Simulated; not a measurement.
# Cr3Rh: one candidate structure, part 2 of 2

Where does Cr3Rh go from the start given, structure listed in a database for this formula (Pm-3n, No. 223)?

DFT PBE, scalar-relativistic, plane waves, PAW.

## (4) Changing settings: chi_scale 0.0

Input file input.yaml:

```yaml
crystal:
  lattice:
    - [4.6279575398, 0.0, 0.0]
    - [0.0, 4.6279575398, 0.0]
    - [0.0, 0.0, 4.6279575398]
  atoms:
    - { symbol: Cr, position: [0.25, 0.0, 0.5], spin: 0.24 }
    - { symbol: Cr, position: [0.75, 0.0, 0.5], spin: 0.24 }
    - { symbol: Cr, position: [0.0, 0.5, 0.25], spin: 0.24 }
    - { symbol: Cr, position: [0.0, 0.5, 0.75], spin: 0.24 }
    - { symbol: Cr, position: [0.5, 0.75, 0.0], spin: 0.24 }
    - { symbol: Cr, position: [0.5, 0.25, 0.0], spin: 0.24 }
    - { symbol: Rh, position: [0.0, 0.0, 0.0], spin: 0.13 }
    - { symbol: Rh, position: [0.5, 0.5, 0.5], spin: 0.13 }
basis:
  ecutwfc: 420
kpoints:
  mp_grid: { grid: [8, 8, 8] }
hamiltonian:
  xc: pbe
scf:
  occupations: { method: gaussian, width: 0.1 }
  initial_density: { chi_scale: 0.0 }
output:
  forces: true
  eigenvalues: true
  stress: true
magnetization:
  spin_polarized: true
```

The run is started by

```
dft run input.yaml --threads 1 --pin off --max-ram 2560MiB --backend cpu --events-out ev --progress --plain --runs-dir out
```

Standard output, shortened:

```text
Warning: RAYON_NUM_THREADS=1 ignored (pool sized by the plan → 1); use --threads N
[...]
Pseudopotentials: kind: paw
Pseudopotential: Cr, paw, valence charge 14, recommended cutoff 420 eV (normal), Cr.paw
Pseudopotential: Rh, paw, valence charge 17, recommended cutoff 420 eV (normal), Rh.paw
Functional definition: PBE
[...]
Crystal: 8 atoms, lattice volume = 99.122 Å³
Basis set: ecut = 420 eV, 1935 PW (Γ), exchange–correlation on 64×64×64 points (8 copies of the dense FFT grid, shifted against one another)
Bands: 72, of which v1, the nominal top of the filled ones, is band 59 counted from 1 (58 counted from 0)
Symmetry: 48 space group operations
Space group: Pm-3n (ITA 223), of the structure as read, at distance tolerance 4.6e-5 Å
Magnetic group: BNS 223.104 (UNI 1606), of the structure as read, at distance tolerance 4.6e-5 Å
k-points: 35 of 512
[...]
Starting moments: Σ|m| = 1.7 μB on 8 of 8 sites
[...]
WARN: the starting moments were not kept: the SCF closed with an absolute magnetisation of 2.5e-6 μB, where they sum to 1.7 μB in size (8 sites). That is at most 0.1 of that sum. Measured as dr2_m measures the in/out step, that magnetisation stands 7.6e-13 eV from none, at or under the [...]
SCF converged after 14 iterations
Magnetization: 0.0000 μB (59.0000 up, 59.0000 down)
Absolute magnetization: 0.0000 μB (∫|ρ↑−ρ↓|, with the PAW one-centre terms)
Spin contamination: 0.0000 ħ² per cell (⟨S²⟩ above its minimum at these occupations)
[...]
Free energy (F): -33071.759201 eV
[...]
E sigma→0 (E₀):  -33071.726910 eV
Entropy (-TS):   -0.064582 eV (-8.073 meV/atom)
Fermi energy:    19.812580 eV
[...]
--- Forces (eV/Å), atoms counted from 1 ---
  atom   1  Cr    -0.00000000     0.00000000    -0.00000000
  atom   2  Cr    -0.00000000    -0.00000000     0.00000000
  atom   3  Cr     0.00000000     0.00000000    -0.00000000
  atom   4  Cr     0.00000000     0.00000000     0.00000000
  atom   5  Cr    -0.00000000     0.00000000     0.00000000
  atom   6  Cr     0.00000000     0.00000000     0.00000000
  atom   7  Rh     0.00000000     0.00000000     0.00000000
  atom   8  Rh     0.00000000    -0.00000000     0.00000000
[...]
--- Stress (GPa, compression-positive) ---
       -0.004407       0.000000       0.000000
        0.000000      -0.004407       0.000000
        0.000000       0.000000      -0.004407
  P = ⅓ Tr σ = -0.0044 GPa (-0.044 kbar)
--- Band table (eV; the first three rows and the last of 70) ---
[...]
```

Run time: 2.4 min. Hardware: 1 thread of Arm Neoverse V2, shared host; peak memory 0.69 GiB.

```csv
run,ending,energy change,pressure (GPa),gap (eV),force (eV/Å),cycles,time
step 3,converged,0,0.0,0.00,0.00,-,3.3 min
variant,converged,0.0 meV/atom,0.0,0.00,0.00,14,2.4 min
```

Same state: the changed start leaves the energy within 0.5 meV/atom.

## (5) Results

What follows sums up all 2 parts. Changes of volume or cell count from the first structure of part 1.

Formation energies count from the elements, computed with the same settings in runs not shown here.

```
                          quantity                                                                      value
                              cell  a = 4.628 Å, b = 4.628 Å, c = 4.628 Å, α = 90.00°, β = 90.00°, γ = 90.00°
                       space group                                                            Pm-3n (No. 223)
                            volume                                                              12.39 Å³/atom
                   gap on the mesh                                                               none (metal)
formation energy from the elements                                                             +0.068 eV/atom
```

What this shows: The space group stayed Pm-3n, and from the first guess the volume went from 12.47 to 12.39 Å³/atom. The formation energy of +0.07 eV/atom is positive, so the elements lie lower than this structure; another structure of the compound can lie lower.
